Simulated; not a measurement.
# ZrH2 (triplet): from Hartree-Fock to the top rungs at scale of all distances = 0.873, def2-SVP

Aim: climb from Hartree-Fock through coupled cluster and multireference methods for ZrH2 (triplet) at one geometry and basis, and see what each rung misses.

Method: def2-SVP, core rule «outside noble gas», up to 4 orbitals frozen; program: unnamed code, Gaussian basis.

The runs, in order: UHF; CCSD(T) on ROHF; CCSD(T) on UHF; CISD; CCSDT(Q) on ROHF; CCSDT(Q) on UHF; CASSCF and MRCISD+Q, 4 electrons in 4 orbitals; CASSCF and NEVPT2, 4 electrons in 4 orbitals; Full CI.

21 further runs of the same task are left out: 8 for a known fault of the program, 13 that didn't finish.

### Step 1. The system

The geometry derives from a PBE0/def2-TZVP stationary point (not a proven minimum). All distances are scaled together. No spin-orbit coupling is included. Elements past krypton take def2 core potentials.

3 atoms, charge 0, spin multiplicity 3.

Atoms are counted from 1 here; the program's logs count them from 0.

Bond lengths: Zr1–H2 1.714 Å, Zr1–H3 1.714 Å. Angles: H2–Zr1–H3 180.0°.

In the tables R marks a restricted open-shell determinant and U an unrestricted one; 'pair' is the active space of 4 electrons in 4 orbitals; energies count from the table's Hartree-Fock row.

### Step 2. UHF

Contents of in.yaml:

```yaml
crystal:
  periodic: [false, false, false]
  atoms:
    - {symbol: Zr, position_ang: [0.000000, 0.000000, 0.000000]}
    - {symbol: H, position_ang: [0.000000, 0.000000, -1.713961]}
    - {symbol: H, position_ang: [0.000000, 0.000000, 1.713961]}
basis:
  gaussian: {orbitals: def2-SVP}
magnetization: {spin_polarized: true, initial_magnetization: 2}
hamiltonian: {xc: hf}
output: {orbitals: {seedname: orbitals}}
```

Command:

```
dft run in.yaml --threads 1 --pin off --events-out ev --progress --plain --max-ram 2393MiB
```

The program printed:

```text
Functional definition: HF
  name "HF"
  cite "Fock, Z. Phys. 61, 126 (1930) doi:10.1007/BF01340294"
  parent pbe
  exchange = exact_x
  correlation = 0
440 factors; integrals over basis functions are off by at most 6.7e-4 eV
mean field evaluation 1: about -1291.7639 eV, gradient 1.1e1 eV
mean field evaluation 2: about -1291.7682 eV, gradient 1.1e1 eV
mean field evaluation 4: about -1292.9245 eV, gradient 1.3e0 eV
mean field evaluation 8: about -1293.0696 eV, gradient 4.1e-1 eV
mean field evaluation 16: about -1293.1507 eV, gradient 6.9e-4 eV
mean field evaluation 32: about -1293.8908 eV, gradient 7.3e-4 eV
mean field evaluation 64: about -1292.8169 eV, gradient 2.1e-1 eV
mean field evaluation 96: about -1293.7050 eV, gradient 5.9e0 eV
mean field evaluation 128: about -1292.7970 eV, gradient 3.4e0 eV
mean field -1293.89083793 eV, -47.5496112631 hartree, gradient 1.1e-5 eV, S^2 2.006971; 5 other end points of the search recorded, 0 dependent functions left out
reference -1293.89083793 eV, -47.5496112631 hartree; 8, 6 occupied and 33, 35 virtual orbitals, 440 factors
Total energy: -1293.89083793 eV, -47.5496112631 hartree
```

It took 0.72 s on 1 thread of Arm Neoverse V1, shared host.

From the report: ⟨S²⟩ of the determinant 2.007 (pure triplet: 2.00).

### Step 3. CCSD(T) on ROHF

Changes to in.yaml since step 2:

```diff
@@ -8,4 +8,4 @@
   gaussian: {orbitals: def2-SVP}
-magnetization: {spin_polarized: true, initial_magnetization: 2}
-hamiltonian: {xc: hf}
-output: {orbitals: {seedname: orbitals}}
+magnetization: {spin_polarized: false, initial_magnetization: 2}
+correlation: {method: ccsd_t, electrons: outside_noble_gas}
+output: {forces: true}
```

The command is unchanged.

The program printed:

```text
Functional definition: HF
  name "HF"
  cite "Fock, Z. Phys. 61, 126 (1930) doi:10.1007/BF01340294"
  parent pbe
  exchange = exact_x
  correlation = 0
440 factors; integrals over basis functions are off by at most 6.7e-4 eV
mean field evaluation 1: about -1291.6513 eV, gradient 1.3e1 eV
mean field evaluation 2: about -1291.6555 eV, gradient 1.3e1 eV
mean field evaluation 4: about -1292.8869 eV, gradient 8.9e-1 eV
mean field evaluation 8: about -1292.9689 eV, gradient 4.3e-1 eV
mean field evaluation 16: about -1293.0400 eV, gradient 1.6e-1 eV
mean field evaluation 32: about -1293.7964 eV, gradient 8.8e-2 eV
mean field evaluation 64: about -1292.7264 eV, gradient 8.9e0 eV
mean field evaluation 96: about -1292.8566 eV, gradient 7.7e-1 eV
mean field evaluation 128: about -1293.6850 eV, gradient 1.6e0 eV
mean field evaluation 160: about -1292.8172 eV, gradient 1.1e0 eV
mean field evaluation 192: about -1293.7964 eV, gradient 5.1e-2 eV
mean field evaluation 224: about -1293.0403 eV, gradient 2.6e-4 eV
mean field evaluation 256: about -1292.1334 eV, gradient 2.5e0 eV
mean field evaluation 288: about -1290.6187 eV, gradient 3.1e-1 eV
mean field evaluation 320: about -1289.9745 eV, gradient 5.7e-3 eV
mean field evaluation 352: about -1289.9133 eV, gradient 9.8e-2 eV
mean field evaluation 384: about -1293.7965 eV, gradient 7.5e-4 eV
mean field evaluation 416: about -1292.8138 eV, gradient 1.6e0 eV
mean field evaluation 448: about -1291.3800 eV, gradient 8.5e0 eV
mean field evaluation 480: about -1292.1940 eV, gradient 5.9e-1 eV
mean field evaluation 512: about -1290.2696 eV, gradient 8.3e-4 eV
mean field evaluation 544: about -1290.6734 eV, gradient 1.3e0 eV
mean field evaluation 576: about -1290.6901 eV, gradient 1.4e-1 eV
mean field evaluation 608: about -1290.6641 eV, gradient 2.6e-1 eV
mean field evaluation 640: about -1290.6862 eV, gradient 1.4e-1 eV
mean field evaluation 672: about -1290.6902 eV, gradient 3.6e-2 eV
mean field evaluation 704: about -1289.1579 eV, gradient 4.1e-1 eV
mean field evaluation 736: about -1289.0760 eV, gradient 4.4e-1 eV
mean field evaluation 768: about -1289.9135 eV, gradient 6.7e-3 eV
mean field evaluation 800: about -1293.0403 eV, gradient 2.9e-6 eV
mean field -1293.79647768 eV, -47.5461435879 hartree, gradient 3.7e-6 eV, S^2 2.000000; 21 other end points of the search recorded, 0 dependent functions left out
mean field evaluation 832: about -1293.1748 eV, gradient 5.9e-1 eV
mean field evaluation 864: about -1293.9143 eV, gradient 5.0e-3 eV
mean field evaluation 896: about -1292.2831 eV, gradient 1.2e0 eV
determinant -1293.79647768 eV, -47.5461435879 hartree, with singles and doubles -1295.94723775 eV, -47.6251825626 hartree
determinant -1293.04029242 eV, -47.5183542923 hartree, with singles and doubles -1295.29212691 eV, -47.6011076833 hartree
determinant -1292.77415156 eV, -47.5085737962 hartree, with singles and doubles -1295.00083626 eV, -47.5904029494 hartree
determinant -1292.75466071 eV, -47.5078575207 hartree, with singles and doubles -1294.98753795 eV, -47.5899142454 hartree
determinant -1292.19924782 eV, -47.4874464734 hartree, with singles and doubles -1294.58927397 eV, -47.5752783143 hartree
determinant -1290.69021131 eV, -47.4319904045 hartree, with singles and doubles -1292.79659803 eV, -47.5093986884 hartree
determinant -1290.65747644 eV, -47.4307874202 hartree, with singles and doubles -1292.76359905 eV, -47.5081859985 hartree
4 core orbitals not correlated: weight in the atoms' cores, before any rotation towards them, 0.997 or more for the frozen orbitals, at most 0.002 for the correlated occupied ones
reference -1293.79647768 eV, -47.5461435879 hartree; 4, 2 occupied and 33, 35 virtual orbitals, 440 factors
second order -1.65470649 eV of doubles, -0.01039673 eV of singles
cycle   1  -2.15088979 eV  change   -1.3e-4 eV  update   4.4e-4
cycle   2  -2.15103355 eV  change   -1.4e-4 eV  update   2.8e-4
cycle   3  -2.15107369 eV  change   -4.0e-5 eV  update   1.3e-4
cycle   4  -2.15107150 eV  change    2.2e-6 eV  update   5.8e-5
cycle   5  -2.15110613 eV  change   -3.5e-5 eV  update   1.4e-5
cycle   6  -2.15111808 eV  change   -1.2e-5 eV  update   4.0e-6
cycle   7  -2.15111968 eV  change   -1.6e-6 eV  update   1.7e-6
cycle   8  -2.15111845 eV  change    1.2e-6 eV  update   5.6e-7
cycle   9  -2.15111832 eV  change    1.3e-7 eV  update   1.5e-7
perturbative correction -0.03036942 eV, -0.0011160558 hartree
the calculation of the forces begins
Total energy: -1295.97796542 eV, -47.6263117838 hartree
Atom 0 at     0.000000     0.000000     0.000000 Å, force     0.000000     0.000000     0.000000 eV/Å
Atom 1 at     0.000000     0.000000    -1.713961 Å, force     0.000000    -0.000000    -3.840553 eV/Å
Atom 2 at     0.000000     0.000000     1.713961 Å, force    -0.000000    -0.000000     3.840553 eV/Å
Dipole moment:     0.000000    -0.000000     0.000000 e Å
```

It took 5.5 s on 1 thread of Arm Neoverse V1, shared host.

From the report: correlation -2.1815 eV; T1 0.012; largest double amplitude 0.03.

### Step 4. CCSD(T) on UHF

Changes to in.yaml since step 3:

```diff
@@ -8,3 +8,3 @@
   gaussian: {orbitals: def2-SVP}
-magnetization: {spin_polarized: false, initial_magnetization: 2}
+magnetization: {spin_polarized: true, initial_magnetization: 2}
 correlation: {method: ccsd_t, electrons: outside_noble_gas}
```

The command is unchanged.

The program printed:

```text
Functional definition: HF
  name "HF"
  cite "Fock, Z. Phys. 61, 126 (1930) doi:10.1007/BF01340294"
  parent pbe
  exchange = exact_x
  correlation = 0
440 factors; integrals over basis functions are off by at most 6.7e-4 eV
mean field evaluation 1: about -1291.7639 eV, gradient 1.1e1 eV
mean field evaluation 2: about -1291.7682 eV, gradient 1.1e1 eV
mean field evaluation 4: about -1292.9245 eV, gradient 1.3e0 eV
mean field evaluation 8: about -1293.0696 eV, gradient 4.1e-1 eV
mean field evaluation 16: about -1293.1507 eV, gradient 6.9e-4 eV
mean field evaluation 32: about -1293.8908 eV, gradient 5.3e-4 eV
mean field evaluation 64: about -1292.7153 eV, gradient 9.0e0 eV
mean field evaluation 96: about -1293.7726 eV, gradient 1.6e0 eV
mean field evaluation 128: about -1293.1507 eV, gradient 1.5e-2 eV
mean field evaluation 160: about -1293.1107 eV, gradient 4.8e-1 eV
mean field evaluation 192: about -1292.8726 eV, gradient 6.2e-3 eV
mean field evaluation 224: about -1290.7250 eV, gradient 2.6e-1 eV
mean field evaluation 256: about -1290.7151 eV, gradient 1.6e0 eV
mean field evaluation 288: about -1291.1230 eV, gradient 2.3e-3 eV
mean field evaluation 320: about -1290.9374 eV, gradient 4.1e-3 eV
mean field evaluation 352: about -1290.6921 eV, gradient 3.4e-4 eV
mean field evaluation 384: about -1293.8908 eV, gradient 4.3e-4 eV
mean field evaluation 416: about -1292.8126 eV, gradient 2.5e-4 eV
mean field evaluation 448: about -1293.1507 eV, gradient 6.2e-4 eV
mean field evaluation 480: about -1292.3164 eV, gradient 3.8e-3 eV
mean field evaluation 512: about -1290.6033 eV, gradient 9.7e-3 eV
mean field evaluation 544: about -1290.3999 eV, gradient 3.3e-2 eV
mean field -1293.89083793 eV, -47.5496112631 hartree, gradient 1.4e-6 eV, S^2 2.006971; 25 other end points of the search recorded, 0 dependent functions left out
determinant -1293.89083793 eV, -47.5496112631 hartree, with singles and doubles -1296.01448702 eV, -47.6276539278 hartree
determinant -1293.15074533 eV, -47.5224133619 hartree, with singles and doubles -1295.35760586 eV, -47.6035139904 hartree
determinant -1292.87264111 eV, -47.5121932201 hartree, with singles and doubles -1295.07150542 eV, -47.5929999930 hartree
determinant -1292.81257777 eV, -47.5099859332 hartree, with singles and doubles -1295.03494203 eV, -47.5916563135 hartree
determinant -1292.31640786 eV, -47.4917520252 hartree, with singles and doubles -1294.66023994 eV, -47.5778862655 hartree
determinant -1291.15731422 eV, -47.4491561199 hartree, with singles and doubles -1293.27774191 eV, -47.5270804001 hartree
determinant -1291.12298578 eV, -47.4478945728 hartree, with singles and doubles -1293.27174946 eV, -47.5268601816 hartree
determinant -1290.93741620 eV, -47.4410750165 hartree, with singles and doubles -1293.01976200 eV, -47.5175998131 hartree
determinant -1290.74741814 eV, -47.4340927165 hartree, with singles and doubles -1292.83450600 eV, -47.5107917808 hartree
determinant -1290.71676474 eV, -47.4329662249 hartree, with singles and doubles -1292.80821800 eV, -47.5098257146 hartree
determinant -1290.69209435 eV, -47.4320596048 hartree, with singles and doubles -1293.08046865 eV, -47.5198307414 hartree
determinant -1290.63491592 eV, -47.4299583362 hartree, with singles and doubles -1293.26521571 eV, -47.5266200708 hartree
determinant -1290.60331412 eV, -47.4287969915 hartree, with singles and doubles -1293.47298124 eV, -47.5342553129 hartree
4 core orbitals not correlated: weight in the atoms' cores, before any rotation towards them, 0.997 or more for the frozen orbitals, at most 0.002 for the correlated occupied ones
reference -1293.89083793 eV, -47.5496112631 hartree; 4, 2 occupied and 33, 35 virtual orbitals, 440 factors
second order -1.63953285 eV of doubles, -0.00000000 eV of singles
cycle   1  -2.12375037 eV  change   -1.0e-4 eV  update   4.4e-4
cycle   2  -2.12388031 eV  change   -1.3e-4 eV  update   2.9e-4
cycle   3  -2.12391649 eV  change   -3.6e-5 eV  update   1.2e-4
cycle   4  -2.12391673 eV  change   -2.4e-7 eV  update   5.6e-5
cycle   5  -2.12395113 eV  change   -3.4e-5 eV  update   1.4e-5
cycle   6  -2.12396314 eV  change   -1.2e-5 eV  update   3.7e-6
cycle   7  -2.12396490 eV  change   -1.8e-6 eV  update   1.5e-6
cycle   8  -2.12396384 eV  change    1.1e-6 eV  update   5.2e-7
cycle   9  -2.12396371 eV  change    1.3e-7 eV  update   1.5e-7
perturbative correction -0.03004304 eV, -0.0011040612 hartree
the calculation of the forces begins
mean field evaluation 576: about -1293.8872 eV, gradient 5.7e-2 eV
Total energy: -1296.04484467 eV, -47.6287695510 hartree
Atom 0 at     0.000000     0.000000     0.000000 Å, force    -0.000000    -0.000000     0.000000 eV/Å
Atom 1 at     0.000000     0.000000    -1.713961 Å, force     0.000000     0.000000    -3.847179 eV/Å
Atom 2 at     0.000000     0.000000     1.713961 Å, force     0.000000    -0.000000     3.847179 eV/Å
Dipole moment:    -0.000000    -0.000000     0.000000 e Å
```

Run time: 6 s. Hardware: 1 thread of Arm Neoverse V1, shared host.

From the report: ⟨S²⟩ of the determinant 2.007 (pure triplet: 2.00); correlation -2.1540 eV; T1 0.009; largest double amplitude 0.03.

### Step 5. CISD

Contents of in.yaml:

```yaml
crystal:
  periodic: [false, false, false]
  atoms:
    - {symbol: Zr, position_ang: [0.000000, 0.000000, 0.000000]}
    - {symbol: H, position_ang: [0.000000, 0.000000, -1.713961]}
    - {symbol: H, position_ang: [0.000000, 0.000000, 1.713961]}
basis:
  gaussian: {orbitals: def2-SVP}
magnetization: {spin_polarized: false, initial_magnetization: 2}
correlation: {active_space: {ras: {orbitals: [2, 2, 33], electrons: 6, max_holes: 2, max_particles: 2}, fixed_orbitals: true}}
```

Same command.

The program printed:

```text
Functional definition: HF
  name "HF"
  cite "Fock, Z. Phys. 61, 126 (1930) doi:10.1007/BF01340294"
  parent pbe
  exchange = exact_x
  correlation = 0
440 factors; integrals over basis functions are off by at most 6.7e-4 eV
mean field evaluation 1: about -1291.6513 eV, gradient 1.3e1 eV
mean field evaluation 2: about -1291.6555 eV, gradient 1.3e1 eV
mean field evaluation 4: about -1292.8869 eV, gradient 8.9e-1 eV
mean field evaluation 8: about -1292.9689 eV, gradient 4.3e-1 eV
mean field evaluation 16: about -1293.0400 eV, gradient 1.6e-1 eV
mean field evaluation 32: about -1293.7964 eV, gradient 8.8e-2 eV
mean field evaluation 64: about -1293.0403 eV, gradient 1.1e-6 eV
mean field evaluation 96: about -1293.7929 eV, gradient 5.1e-1 eV
mean field evaluation 128: about -1293.0403 eV, gradient 1.4e-4 eV
mean field evaluation 160: about -1292.9109 eV, gradient 6.3e-1 eV
mean field -1293.79647768 eV, -47.5461435879 hartree, gradient 3.7e-6 eV, S^2 2.000000; 17 other end points of the search recorded, 0 dependent functions left out
reference -1293.79647768 eV, -47.5461435879 hartree; 8, 6 occupied and 33, 35 virtual orbitals, 440 factors
state -1295.89291132 eV, -47.6231861032 hartree
Total energy: -1295.89291132 eV, -47.6231861032 hartree
```

It took 2.1 s on 1 thread of Arm Neoverse V1, shared host.

From the report: 6,647 determinants.

### Step 6. CCSDT(Q) on ROHF

Changes to in.yaml since step 5:

```diff
@@ -9,2 +9,2 @@
 magnetization: {spin_polarized: false, initial_magnetization: 2}
-correlation: {active_space: {ras: {orbitals: [2, 2, 33], electrons: 6, max_holes: 2, max_particles: 2}, fixed_orbitals: true}}
+correlation: {method: ccsdt_q, electrons: outside_noble_gas}
```

Same command.

The program printed:

```text
Functional definition: HF
  name "HF"
  cite "Fock, Z. Phys. 61, 126 (1930) doi:10.1007/BF01340294"
  parent pbe
  exchange = exact_x
  correlation = 0
725 factors; integrals over basis functions are off by at most 2.3e-7 eV
mean field evaluation 1: about -1291.6513 eV, gradient 1.3e1 eV
mean field evaluation 2: about -1291.6554 eV, gradient 1.3e1 eV
mean field evaluation 4: about -1292.8847 eV, gradient 8.8e-1 eV
mean field evaluation 8: about -1292.9777 eV, gradient 4.3e-1 eV
mean field evaluation 16: about -1293.0403 eV, gradient 7.6e-3 eV
mean field evaluation 32: about -1293.7850 eV, gradient 3.1e-1 eV
mean field evaluation 64: about -1293.0403 eV, gradient 8.4e-5 eV
mean field evaluation 96: about -1292.8199 eV, gradient 4.8e-1 eV
mean field evaluation 128: about -1293.7959 eV, gradient 1.2e0 eV
mean field evaluation 160: about -1292.7742 eV, gradient 1.3e-2 eV
mean field evaluation 192: about -1292.7741 eV, gradient 3.2e-2 eV
mean field evaluation 224: about -1293.0340 eV, gradient 6.8e-1 eV
mean field evaluation 256: about -1290.6575 eV, gradient 1.1e-2 eV
mean field evaluation 288: about -1290.6902 eV, gradient 5.9e-3 eV
mean field evaluation 320: about -1290.6902 eV, gradient 9.0e-3 eV
mean field evaluation 352: about -1293.7889 eV, gradient 9.3e-1 eV
mean field evaluation 384: about -1292.7509 eV, gradient 4.9e-1 eV
mean field evaluation 416: about -1292.9259 eV, gradient 6.8e-1 eV
mean field evaluation 448: about -1292.7740 eV, gradient 1.3e-1 eV
mean field evaluation 480: about -1290.2694 eV, gradient 7.9e-2 eV
mean field evaluation 512: about -1290.6034 eV, gradient 3.3e-1 eV
mean field evaluation 544: about -1290.6599 eV, gradient 1.8e-1 eV
mean field evaluation 576: about -1290.6781 eV, gradient 1.1e0 eV
mean field evaluation 608: about -1290.6751 eV, gradient 1.6e-1 eV
mean field evaluation 640: about -1290.6900 eV, gradient 1.8e-2 eV
mean field evaluation 672: about -1289.1544 eV, gradient 4.1e-1 eV
mean field evaluation 704: about -1289.0811 eV, gradient 3.7e-2 eV
mean field evaluation 736: about -1293.0403 eV, gradient 1.2e-6 eV
mean field evaluation 768: about -1292.7742 eV, gradient 5.9e-7 eV
mean field -1293.79648688 eV, -47.5461439262 hartree, gradient 1.1e-6 eV, S^2 2.000000; 21 other end points of the search recorded, 0 dependent functions left out
mean field evaluation 800: about -1293.8844 eV, gradient 2.4e-1 eV
mean field evaluation 832: about -1293.1360 eV, gradient 1.3e0 eV
mean field evaluation 864: about -1293.1508 eV, gradient 1.2e-2 eV
determinant -1293.79648688 eV, -47.5461439262 hartree, with singles and doubles -1295.94724516 eV, -47.6251828352 hartree
determinant -1293.04030137 eV, -47.5183546212 hartree, with singles and doubles -1295.29213367 eV, -47.6011079317 hartree
determinant -1292.77416171 eV, -47.5085741692 hartree, with singles and doubles -1295.00084131 eV, -47.5904031352 hartree
determinant -1292.75467390 eV, -47.5078580054 hartree, with singles and doubles -1294.98754440 eV, -47.5899144825 hartree
determinant -1292.19925768 eV, -47.4874468356 hartree, with singles and doubles -1294.58927752 eV, -47.5752784447 hartree
determinant -1290.69022851 eV, -47.4319910364 hartree, with singles and doubles -1292.79661417 eV, -47.5093992816 hartree
determinant -1290.65749057 eV, -47.4307879394 hartree, with singles and doubles -1292.76361293 eV, -47.5081865085 hartree
4 core orbitals not correlated: weight in the atoms' cores, before any rotation towards them, 0.997 or more for the frozen orbitals, at most 0.002 for the correlated occupied ones
reference -1293.79648688 eV, -47.5461439262 hartree; 4, 2 occupied and 33, 35 virtual orbitals, 725 factors
second order -1.65470941 eV of doubles, -0.01039671 eV of singles
cycle   1  -2.01215493 eV  change   -3.5e-1 eV  update   4.9e-2
cycle   2  -2.17382535 eV  change   -1.6e-1 eV  update   2.2e-2
cycle   3  -2.18583041 eV  change   -1.2e-2 eV  update   9.0e-3
cycle   4  -2.19137159 eV  change   -5.5e-3 eV  update   5.5e-3
cycle   5  -2.19226040 eV  change   -8.9e-4 eV  update   2.7e-3
cycle   6  -2.19300035 eV  change   -7.4e-4 eV  update   1.2e-3
cycle   7  -2.19364503 eV  change   -6.4e-4 eV  update   5.0e-4
cycle   8  -2.19374208 eV  change   -9.7e-5 eV  update   2.7e-4
cycle   9  -2.19366317 eV  change    7.9e-5 eV  update   1.3e-4
cycle  10  -2.19367530 eV  change   -1.2e-5 eV  update   5.5e-5
cycle  11  -2.19368991 eV  change   -1.5e-5 eV  update   2.6e-5
cycle  12  -2.19369379 eV  change   -3.9e-6 eV  update   1.1e-5
cycle  13  -2.19369186 eV  change    1.9e-6 eV  update   6.2e-6
cycle  14  -2.19368965 eV  change    2.2e-6 eV  update   3.5e-6
cycle  15  -2.19368940 eV  change    2.5e-7 eV  update   2.1e-6
cycle  16  -2.19368988 eV  change   -4.8e-7 eV  update   1.2e-6
cycle  17  -2.19369004 eV  change   -1.6e-7 eV  update   5.7e-7
perturbative correction -0.00065450 eV, -0.0000240525 hartree
Total energy: -1295.99083142 eV, -47.6267846006 hartree
```

Run time: 12 s. Hardware: 1 thread of Arm Neoverse V1, shared host.

From the report: correlation -2.1943 eV; T1 0.012; largest double amplitude 0.04.

(Part 1 of 2 ends here.)
